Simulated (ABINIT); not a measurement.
The system is CuO2.

```
Cu O
1.0
     1.41261   -5.21075    0.00000
     1.41261    5.21075    0.00000
     0.00000    0.00000    4.34342
Cu O
2 4
Direct
  0.16725 0.83275 0.75000
  0.83275 0.16725 0.25000
  0.78897 0.21103 0.75000
  0.21103 0.78897 0.25000
  0.55149 0.44851 0.75000
  0.44851 0.55149 0.25000
```

The cell comes from a database or a generator and needn't be the stable form of this composition.

Base run:

```yaml
Program: ABINIT 10.8.3 (patched build)
Functional: PBE
Potentials_or_basis: JTH PAW PBE v2.0
Cutoff: 707 eV
k_mesh: 10 × 10 × 6
Occupations: fermi-dirac, width 0.05 eV
Spin: no spin polarisation
```

Its results: band gap on the k mesh none (metal or under the smearing width); pressure -1.7 GPa; largest force 0.210 eV/Å.

Problem. The run is repeated on the same cell with these changes: functional from PBE to LDA; potentials or basis from JTH PAW PBE v2.0 to JTH PAW LDA v2.0. What comes out?

Solution. Band gap on the k mesh none (metal or under the smearing width); pressure -14.8 GPa; largest force 0.738 eV/Å.

Caveats: the run has no spin polarisation; semilocal functionals often make such compounds metallic where correlation or magnetic order opens a gap, which also shifts bond lengths.

Wall time of the runs with 6 atoms in the input: LDA band structure, 3.5 min; PBE band structure, 3.8 min. They ran on 4 MPI ranks of AMD EPYC 9R45 (Zen 5). Launch command: `mpirun --bind-to none -np 4 abinit run.abi > log 2>&1`. The times give a sense of scale, and aren't a controlled comparison. The hosts were shared with other jobs.
